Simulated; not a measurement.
# GaH₃+ (doublet): one geometry, many settings

Aim: run GaH₃+ (doublet) at one geometry under a spread of methods and options, and see what each costs and gives.

Computed with an electronic-structure code, Gaussian basis. Level: the settings change from run to run.

16 further runs of the same task are left out: 6 for a known fault of the program, 4 that didn't finish, 6 set aside as unsound or not needed.

## Step 1: The system

The geometry is a PBE0/def2-TZVP stationary point (not a proven minimum). No spin-orbit coupling is included. The filled d shell of Ga may be among the frozen orbitals whatever the setting's name suggests; the logs give the count.

4 atoms, charge 1, spin multiplicity 2.

Atoms are counted from 1 here; the program's logs count them from 0.

Bond lengths: Ga1–H3 1.532 Å, Ga1–H4 1.532 Å. Angles: H3–Ga1–H4 170.9°.

## Step 2: CASSCF(5,7)/6-31G

in.yaml

```yaml
crystal:
  periodic: [false, false, false]
  atoms:
    - {symbol: Ga, position_ang: [0.000000, 0.025333, 0.000000]}
    - {symbol: H, position_ang: [0.000000, -2.047258, 0.000000]}
    - {symbol: H, position_ang: [0.000000, 0.147438, -1.527170]}
    - {symbol: H, position_ang: [0.000000, 0.147438, 1.527170]}
basis:
  gaussian: {orbitals: 6-31G}
total_charge: 1
magnetization: {spin_polarized: false, initial_magnetization: 1}
correlation: {active_space: {window: {electrons: 5, orbitals: 7}}}
scf: {lower_state_search: off}
output: {forces: true}
```

Run with:

```sh
$ dft run in.yaml --threads 1 --pin off --events-out ev --progress --plain --max-ram 2393MiB
```

The program printed:

```text
Functional definition: HF
  name "HF"
  cite "Fock, Z. Phys. 61, 126 (1930) doi:10.1007/BF01340294"
  parent pbe
  exchange = exact_x
  correlation = 0
these checks for a lower state are left out or cut short: stability, starts, cluster_reference, orbital_swaps, neighbouring_geometries, increment
349 factors; integrals over basis functions are off by at most 6.5e-4 eV
mean field evaluation 1: about -52361.4745 eV, gradient 8.1e0 eV
mean field evaluation 2: about -52361.4992 eV, gradient 8.2e0 eV
mean field evaluation 4: about -52362.3186 eV, gradient 5.3e-1 eV
mean field evaluation 8: about -52362.3211 eV, gradient 1.1e-4 eV
mean field -52362.32107581 eV, -1924.2798070802 hartree, gradient 5.6e-6 eV, S^2 0.750000; 0 other end points of the search recorded, 0 dependent functions left out
reference -52362.32107581 eV, -1924.2798070802 hartree; 17, 16 occupied and 18, 19 virtual orbitals, 349 factors
state -52363.40966070 eV, -1924.3198118370 hartree
the calculation of the forces begins
Total energy: -52363.40966070 eV, -1924.3198118370 hartree
Atom 0 at     0.000000     0.025333     0.000000 Å, force     0.000000     0.428608     0.000001 eV/Å
Atom 1 at     0.000000    -2.047258     0.000000 Å, force    -0.000000    -0.484659    -0.000000 eV/Å
Atom 2 at     0.000000     0.147438    -1.527170 Å, force     0.000000     0.028025    -0.494323 eV/Å
Atom 3 at     0.000000     0.147438     1.527170 Å, force    -0.000000     0.028025     0.494322 eV/Å
Dipole moment:     0.000000    -0.130349     0.000000 e Å
Checks for a lower state left out: stability, starts, cluster_reference, orbital_swaps, neighbouring_geometries, increment
```

Wall time 0.66 s (1 thread of Arm Neoverse V2, shared host).

From the report: 735 determinants; active occupations 1.97, 1.96, 1.00, 0.04, 0.01, 0.01, 0.01.

## Step 3: CCSDT on ROHF/STO-3G

Changes to in.yaml since step 2:

```diff
@@ -8,7 +8,6 @@
 basis:
-  gaussian: {orbitals: 6-31G}
+  gaussian: {orbitals: STO-3G}
 total_charge: 1
 magnetization: {spin_polarized: false, initial_magnetization: 1}
-correlation: {active_space: {window: {electrons: 5, orbitals: 7}}}
-scf: {lower_state_search: off}
-output: {forces: true}
+correlation: {method: ccsdt, electrons: all}
+scf: {lower_state_search: light}
```

Launched as before.

The program printed, cut to the lines that bear on the results:

```text
Functional definition: HF
  name "HF"
  cite "Fock, Z. Phys. 61, 126 (1930) doi:10.1007/BF01340294"
  parent pbe
[...]
250 factors; integrals over basis functions are off by at most 4.3e-8 eV
[...]
mean field -51765.83324512 eV, -1902.3592836162 hartree, gradient 6.7e-10 eV, S^2 0.750000; 23 other end points of the search recorded, 0 dependent functions left out
[...]
determinant -51765.83324512 eV, -1902.3592836162 hartree, with singles and doubles -51767.87702389 eV, -1902.4343911006 hartree
determinant -51765.83077525 eV, -1902.3591928501 hartree, with singles and doubles -51767.90968960 eV, -1902.4355915432 hartree
determinant -51765.63463190 eV, -1902.3519847148 hartree, with singles and doubles -51767.70568285 eV, -1902.4280944334 hartree
determinant -51765.56961610 eV, -1902.3495954282 hartree, with singles and doubles -51767.62331747 eV, -1902.4250675618 hartree
[...]
determinant -51765.83324512 eV, -1902.3592836162 hartree, with singles and doubles -51767.87825496 eV, -1902.4344363417 hartree
determinant -51765.83077525 eV, -1902.3591928501 hartree, with singles and doubles -51767.91659492 eV, -1902.4358453092 hartree
determinant -51765.63463190 eV, -1902.3519847148 hartree, with singles and doubles -51767.70725791 eV, -1902.4281523160 hartree
determinant -51765.56961610 eV, -1902.3495954282 hartree, with singles and doubles -51767.62415744 eV, -1902.4250984301 hartree
determinant -51763.54377709 eV, -1902.2751472179 hartree, with singles and doubles -51767.85141935 eV, -1902.4334501512 hartree
reference -51765.83077525 eV, -1902.3591928501 hartree; 17, 16 occupied and 4, 5 virtual orbitals, 250 factors
second order -1.25840953 eV of doubles, -0.00490001 eV of singles
cycle   1  -1.72876520 eV  change   -4.7e-1 eV  update   7.4e-2
[...]
cycle  42  -2.12246272 eV  change   -6.4e-8 eV  update   2.9e-6
Total energy: -51767.95323797 eV, -1902.4371919164 hartree
```

Wall time 10 s (1 thread of Arm Neoverse V2, shared host).

From the report: correlation -2.1225 eV; T1 0.012; largest double amplitude 0.14.

## Step 4: MP2 on UHF/def2-TZVP

in.yaml

```yaml
crystal:
  periodic: [false, false, false]
  atoms:
    - {symbol: Ga, position_ang: [0.000000, 0.025333, 0.000000]}
    - {symbol: H, position_ang: [0.000000, -2.047258, 0.000000]}
    - {symbol: H, position_ang: [0.000000, 0.147438, -1.527170]}
    - {symbol: H, position_ang: [0.000000, 0.147438, 1.527170]}
basis:
  gaussian: {orbitals: def2-TZVP}
total_charge: 1
magnetization: {spin_polarized: true, initial_magnetization: 1}
hamiltonian: {pseudopotentials: {relativity: scalar}}
correlation: {method: mp2, electrons: outside_noble_gas}
output: {forces: true}
```

Launched as before.

The program printed, cut to the lines that bear on the results:

```text
Functional definition: HF
  name "HF"
  cite "Fock, Z. Phys. 61, 126 (1930) doi:10.1007/BF01340294"
  parent pbe
[...]
469 factors; integrals over basis functions are off by at most 1.9e-3 eV
[...]
mean field -52781.87869471 eV, -1939.6982651881 hartree, gradient 1.6e-6 eV, S^2 0.752784; 0 other end points of the search recorded, 0 dependent functions left out
14 core orbitals not correlated: weight in the atoms' cores, before any rotation towards them, 0.997 or more for the frozen orbitals, at most 0.002 for the correlated occupied ones
reference -52781.87869471 eV, -1939.6982651881 hartree; 3, 2 occupied and 49, 50 virtual orbitals, 469 factors
second order -1.57738927 eV of doubles, -0.00000000 eV of singles
[...]
Total energy: -52783.45608398 eV, -1939.7562331747 hartree
Relativity: scalar
Atom 0 at     0.000000     0.025333     0.000000 Å, force    -0.000000     0.236013    -0.000000 eV/Å
Atom 1 at     0.000000    -2.047258     0.000000 Å, force     0.000000    -0.224865     0.000000 eV/Å
Atom 2 at     0.000000     0.147438    -1.527170 Å, force     0.000000    -0.005574     0.088915 eV/Å
Atom 3 at     0.000000     0.147438     1.527170 Å, force     0.000000    -0.005574    -0.088915 eV/Å
Dipole moment:     0.000000    -0.201277    -0.000000 e Å
```

Wall time 0.9 s (1 thread of Arm Neoverse V2, shared host).

From the report: ⟨S²⟩ of the determinant 0.753 (pure doublet: 0.75).

## Step 5: HF/6-31G

in.yaml

```yaml
crystal:
  periodic: [false, false, false]
  atoms:
    - {symbol: Ga, position_ang: [0.000000, 0.025333, 0.000000]}
    - {symbol: H, position_ang: [0.000000, -2.047258, 0.000000]}
    - {symbol: H, position_ang: [0.000000, 0.147438, -1.527170]}
    - {symbol: H, position_ang: [0.000000, 0.147438, 1.527170]}
basis:
  gaussian: {orbitals: 6-31G}
total_charge: 1
magnetization: {spin_polarized: false, initial_magnetization: 1}
hamiltonian: {xc: hf, pseudopotentials: {relativity: none}}
output: {forces: true, orbitals: {seedname: orbitals}}
```

The command is unchanged.

The program printed, cut to the lines that bear on the results:

```text
Functional definition: HF
  name "HF"
  cite "Fock, Z. Phys. 61, 126 (1930) doi:10.1007/BF01340294"
  parent pbe
[...]
349 factors; integrals over basis functions are off by at most 6.5e-4 eV
[...]
mean field -52362.32107581 eV, -1924.2798070802 hartree, gradient 1.2e-5 eV, S^2 0.750000; 0 other end points of the search recorded, 0 dependent functions left out
[...]
reference -52362.32107581 eV, -1924.2798070802 hartree; 17, 16 occupied and 18, 19 virtual orbitals, 349 factors
Total energy: -52362.32107581 eV, -1924.2798070802 hartree
Atom 0 at     0.000000     0.025333     0.000000 Å, force     0.000000     0.622640     0.000000 eV/Å
Atom 1 at     0.000000    -2.047258     0.000000 Å, force    -0.000000    -0.588376     0.000000 eV/Å
Atom 2 at     0.000000     0.147438    -1.527170 Å, force     0.000000    -0.017132     0.030610 eV/Å
Atom 3 at     0.000000     0.147438     1.527170 Å, force    -0.000000    -0.017132    -0.030610 eV/Å
Dipole moment:     0.000000    -0.147348    -0.000000 e Å
```

Run time: 0.33 s. Hardware: 1 thread of Arm Neoverse V2, shared host.

## Step 6: MRCISD+Q(3,2)/6-31G

Changes to in.yaml since step 5:

```diff
@@ -8,6 +8,6 @@
 basis:
-  gaussian: {orbitals: 6-31G}
+  gaussian: {orbitals: 6-31G, fitting: {mean_field: def2-universal-jkfit}}
 total_charge: 1
 magnetization: {spin_polarized: false, initial_magnetization: 1}
-hamiltonian: {xc: hf, pseudopotentials: {relativity: none}}
-output: {forces: true, orbitals: {seedname: orbitals}}
+correlation: {method: fic_mrcisd_q, electrons: valence, active_space: {window: {electrons: 3, orbitals: 2}, states: [{multiplicity: 2, weights: [1, 1]}], root: 0}}
+scf: {lower_state_search: off}
```

The command is unchanged.

The program printed, cut to the lines that bear on the results:

```text
Functional definition: HF
  name "HF"
  cite "Fock, Z. Phys. 61, 126 (1930) doi:10.1007/BF01340294"
  parent pbe
[...]
320 factors; integrals over basis functions are off by at most 1.3e-1 eV
[...]
mean field -52362.31706087 eV, -1924.2796595336 hartree, gradient 3.5e-7 eV, S^2 0.750000; 0 other end points of the search recorded, 0 dependent functions left out
reference -52362.31706087 eV, -1924.2796595336 hartree; 17, 16 occupied and 18, 19 virtual orbitals, 320 factors
state -52361.53492424 eV, -1924.2509165427 hartree
state -52357.14514119 eV, -1924.0895949912 hartree
contracted CI cycle   1: correlation 0.00000000 eV, 0.0000000000 hartree, residual 3.24e1 eV
contracted CI cycle   2: correlation -5.48458698 eV, -0.2015548538 hartree, residual 4.16e0 eV
contracted CI cycle   3: correlation -5.69244882 eV, -0.2091936358 hartree, residual 1.16e0 eV
[...]
contracted CI cycle   2: correlation -5.79899537 eV, -0.2131091492 hartree, residual 4.29e0 eV
contracted CI cycle   3: correlation -6.05945180 eV, -0.2226807464 hartree, residual 1.40e0 eV
contracted CI cycle   4: correlation -6.08752618 eV, -0.2237124609 hartree, residual 4.57e-1 eV
contracted CI cycle   5: correlation -6.09033941 eV, -0.2238158453 hartree, residual 1.14e-1 eV
contracted CI cycle   6: correlation -6.09052563 eV, -0.2238226886 hartree, residual 3.82e-2 eV
contracted CI cycle   7: correlation -6.09054724 eV, -0.2238234829 hartree, residual 1.11e-2 eV
contracted CI cycle   8: correlation -6.09054959 eV, -0.2238235690 hartree, residual 4.42e-3 eV
contracted CI cycle   9: correlation -6.09054992 eV, -0.2238235813 hartree, residual 1.62e-3 eV
state -52357.14514119 eV, -1924.0895949912 hartree; corrected -52363.88636155 eV, -1924.3373302702 hartree
Total energy: -52367.70511509 eV, -1924.4776668740 hartree
Checks for a lower state left out: stability, starts, cluster_reference, orbital_swaps, neighbouring_geometries, increment
```

It took 0.45 s on 1 thread of Arm Neoverse V2, shared host.

From the report: 1 determinant; active occupations (of the averaged states) 1.50, 1.50.

## Step 7: HF/6-31G

in.yaml

```yaml
crystal:
  periodic: [false, false, false]
  atoms:
    - {symbol: Ga, position_ang: [0.000000, 0.025333, 0.000000]}
    - {symbol: H, position_ang: [0.000000, -2.047258, 0.000000]}
    - {symbol: H, position_ang: [0.000000, 0.147438, -1.527170]}
    - {symbol: H, position_ang: [0.000000, 0.147438, 1.527170]}
basis:
  gaussian: {orbitals: 6-31G}
total_charge: 1
magnetization: {spin_polarized: false, initial_magnetization: 1}
hamiltonian: {xc: hf}
output: {orbitals: {seedname: orbitals}}
```

Same command.

The program printed:

```text
Functional definition: HF
  name "HF"
  cite "Fock, Z. Phys. 61, 126 (1930) doi:10.1007/BF01340294"
  parent pbe
  exchange = exact_x
  correlation = 0
349 factors; integrals over basis functions are off by at most 6.5e-4 eV
mean field evaluation 1: about -52361.4745 eV, gradient 8.1e0 eV
mean field evaluation 2: about -52361.4992 eV, gradient 8.2e0 eV
mean field evaluation 4: about -52362.3186 eV, gradient 5.3e-1 eV
mean field evaluation 8: about -52362.3211 eV, gradient 1.1e-4 eV
mean field -52362.32107581 eV, -1924.2798070802 hartree, gradient 1.2e-5 eV, S^2 0.750000; 0 other end points of the search recorded, 0 dependent functions left out
reference -52362.32107581 eV, -1924.2798070802 hartree; 17, 16 occupied and 18, 19 virtual orbitals, 349 factors
Total energy: -52362.32107581 eV, -1924.2798070802 hartree
```

It took 0.24 s on 1 thread of Arm Neoverse V2, shared host.

## Step 8: NEVPT2(3,3)/6-31G*

Changes to in.yaml since step 7:

```diff
@@ -8,6 +8,5 @@
 basis:
-  gaussian: {orbitals: 6-31G}
+  gaussian: {orbitals: "6-31G*", point_charges: [{charge: 0.50, position_ang: [3.993, -0.903, -0.149]}]}
 total_charge: 1
 magnetization: {spin_polarized: false, initial_magnetization: 1}
-hamiltonian: {xc: hf}
-output: {orbitals: {seedname: orbitals}}
+correlation: {method: sc_nevpt2, electrons: all, active_space: {window: {electrons: 3, orbitals: 3}, states: [{multiplicity: 2, weights: [0.5, 1]}]}}
```

Launched as before.

The program printed:

```text
Functional definition: HF
  name "HF"
  cite "Fock, Z. Phys. 61, 126 (1930) doi:10.1007/BF01340294"
  parent pbe
  exchange = exact_x
  correlation = 0
690 factors; integrals over basis functions are off by at most 2.4e-7 eV
mean field evaluation 1: about -52361.0603 eV, gradient 8.3e0 eV
mean field evaluation 2: about -52361.0772 eV, gradient 8.3e0 eV
mean field evaluation 4: about -52361.9019 eV, gradient 1.3e0 eV
mean field evaluation 8: about -52361.9047 eV, gradient 5.8e-2 eV
mean field -52361.90474299 eV, -1924.2645071312 hartree, gradient 3.0e-7 eV, S^2 0.750000; 0 other end points of the search recorded, 0 dependent functions left out
reference -52361.90474299 eV, -1924.2645071312 hartree; 17, 16 occupied and 24, 25 virtual orbitals, 690 factors
state -52361.77465308 eV, -1924.2597264151 hartree
state -52357.76890181 eV, -1924.1125177711 hartree
state -52361.77465308 eV, -1924.2597264151 hartree; corrected -52369.55349805 eV, -1924.5455936952 hartree
state -52357.76890181 eV, -1924.1125177711 hartree; corrected -52365.82229607 eV, -1924.4084745513 hartree
Total energy: -52367.06603006 eV, -1924.4541809326 hartree
```

Run time: 0.99 s. Hardware: 1 thread of Arm Neoverse V2, shared host.

From the report: 9 determinants; active occupations (of the averaged states) 1.59, 1.33, 0.08.

## Step 9: CISDT/6-31G

in.yaml

```yaml
crystal:
  periodic: [false, false, false]
  atoms:
    - {symbol: Ga, position_ang: [0.000000, 0.025333, 0.000000]}
    - {symbol: H, position_ang: [0.000000, -2.047258, 0.000000]}
    - {symbol: H, position_ang: [0.000000, 0.147438, -1.527170]}
    - {symbol: H, position_ang: [0.000000, 0.147438, 1.527170]}
basis:
  gaussian: {orbitals: 6-31G}
total_charge: 1
magnetization: {spin_polarized: false, initial_magnetization: 1}
correlation: {active_space: {ras: {orbitals: [2, 1, 18], electrons: 5, max_holes: 3, max_particles: 3}, fixed_orbitals: true}}
output: {forces: true}
```

Launched as before.

The program printed, cut to the lines that bear on the results:

```text
Functional definition: HF
  name "HF"
  cite "Fock, Z. Phys. 61, 126 (1930) doi:10.1007/BF01340294"
  parent pbe
[...]
349 factors; integrals over basis functions are off by at most 6.5e-4 eV
[...]
mean field -52362.32107581 eV, -1924.2798070802 hartree, gradient 5.6e-6 eV, S^2 0.750000; 0 other end points of the search recorded, 0 dependent functions left out
reference -52362.32107581 eV, -1924.2798070802 hartree; 17, 16 occupied and 18, 19 virtual orbitals, 349 factors
state -52363.56519657 eV, -1924.3255276746 hartree
[...]
Total energy: -52363.56519657 eV, -1924.3255276746 hartree
Atom 0 at     0.000000     0.025333     0.000000 Å, force     0.000000     0.366946    -0.000000 eV/Å
Atom 1 at     0.000000    -2.047258     0.000000 Å, force    -0.000000    -0.423178     0.000000 eV/Å
Atom 2 at     0.000000     0.147438    -1.527170 Å, force    -0.000000     0.028116    -0.434683 eV/Å
Atom 3 at     0.000000     0.147438     1.527170 Å, force    -0.000000     0.028116     0.434683 eV/Å
Dipole moment:     0.000000    -0.131498    -0.000000 e Å
```

Run time: 0.81 s. Hardware: 1 thread of Arm Neoverse V2, shared host.

From the report: 10,824 determinants.

## Step 10: CASSCF(5,6)/6-31G*

in.yaml

```yaml
crystal:
  periodic: [false, false, false]
  atoms:
    - {symbol: Ga, position_ang: [0.000000, 0.025333, 0.000000]}
    - {symbol: H, position_ang: [0.000000, -2.047258, 0.000000]}
    - {symbol: H, position_ang: [0.000000, 0.147438, -1.527170]}
    - {symbol: H, position_ang: [0.000000, 0.147438, 1.527170]}
basis:
  gaussian: {orbitals: "6-31G*"}
total_charge: 1
magnetization: {spin_polarized: false, initial_magnetization: 1}
correlation: {active_space: {window: {electrons: 5, orbitals: 6}, states: [{multiplicity: 2, weights: [0.5, 1, 1]}], root: 1}}
scf: {lower_state_search: full}
```

The command is unchanged.

The program printed:

```text
Functional definition: HF
  name "HF"
  cite "Fock, Z. Phys. 61, 126 (1930) doi:10.1007/BF01340294"
  parent pbe
  exchange = exact_x
  correlation = 0
690 factors; integrals over basis functions are off by at most 2.4e-7 eV
mean field evaluation 1: about -52362.8230 eV, gradient 8.3e0 eV
mean field evaluation 2: about -52362.8399 eV, gradient 8.3e0 eV
mean field evaluation 4: about -52363.6703 eV, gradient 1.2e0 eV
mean field evaluation 8: about -52363.6730 eV, gradient 5.9e-2 eV
mean field evaluation 16: about -52337.5717 eV, gradient 2.7e1 eV
mean field evaluation 32: about -52363.6019 eV, gradient 6.6e0 eV
mean field -52363.67301921 eV, -1924.3294900837 hartree, gradient 2.8e-7 eV, S^2 0.750000; 3 other end points of the search recorded, 0 dependent functions left out
reference -52363.67301921 eV, -1924.3294900837 hartree; 17, 16 occupied and 24, 25 virtual orbitals, 690 factors
state -52363.82691269 eV, -1924.3351455647 hartree
state -52360.71007989 eV, -1924.2206040719 hartree
state -52358.27237605 eV, -1924.1310201081 hartree
Total energy: -52360.71007989 eV, -1924.2206040719 hartree
```

Wall time 2.2 s (1 thread of Arm Neoverse V2, shared host).

From the report: 300 determinants; active occupations (of the averaged states) 1.93, 1.32, 1.19, 0.40, 0.08, 0.06.

## Step 11: The runs in one table

| level | correlated | functions | energy (eV) | time |
| --- | --- | --- | --- | --- |
| CASSCF(5,7)/6-31G |  | 35 | -52363.4097 | 0.66 s |
| CCSDT on ROHF/STO-3G | all | 21 | -51767.9532 | 10 s |
| MP2 on UHF/def2-TZVP (relativity set) | outside noble gas | 66 | -52783.4561 | 0.9 s |
| HF/6-31G |  | 35 | -52362.3211 | 0.33 s |
| MRCISD+Q(3,2)/6-31G (lowest root of an average) | valence | 35 | -52367.7051 | 0.45 s |
| HF/6-31G |  | 35 | -52362.3211 | 0.24 s |
| NEVPT2(3,3)/6-31G* (mean of several states, beside a point charge) | all | 41 | -52367.0660 | 0.99 s |
| CISDT/6-31G | outside noble gas | 35 | -52363.5652 | 0.81 s |
| CASSCF(5,6)/6-31G* (excited root 1 of an average) |  | 41 | -52360.7101 | 2.2 s |

## Step 12: Outcome

| quantity | value |
| --- | --- |
| runs | 9 |
| quickest | HF/6-31G, 0.24 s |
| slowest | CCSDT on ROHF/STO-3G, 10 s |

In words: Total energies in different bases, with other cores or another treatment of relativity can't be set against each other. CCSDT on ROHF/STO-3G took 42 times as long as HF/6-31G; the jobs differ in more than the method.
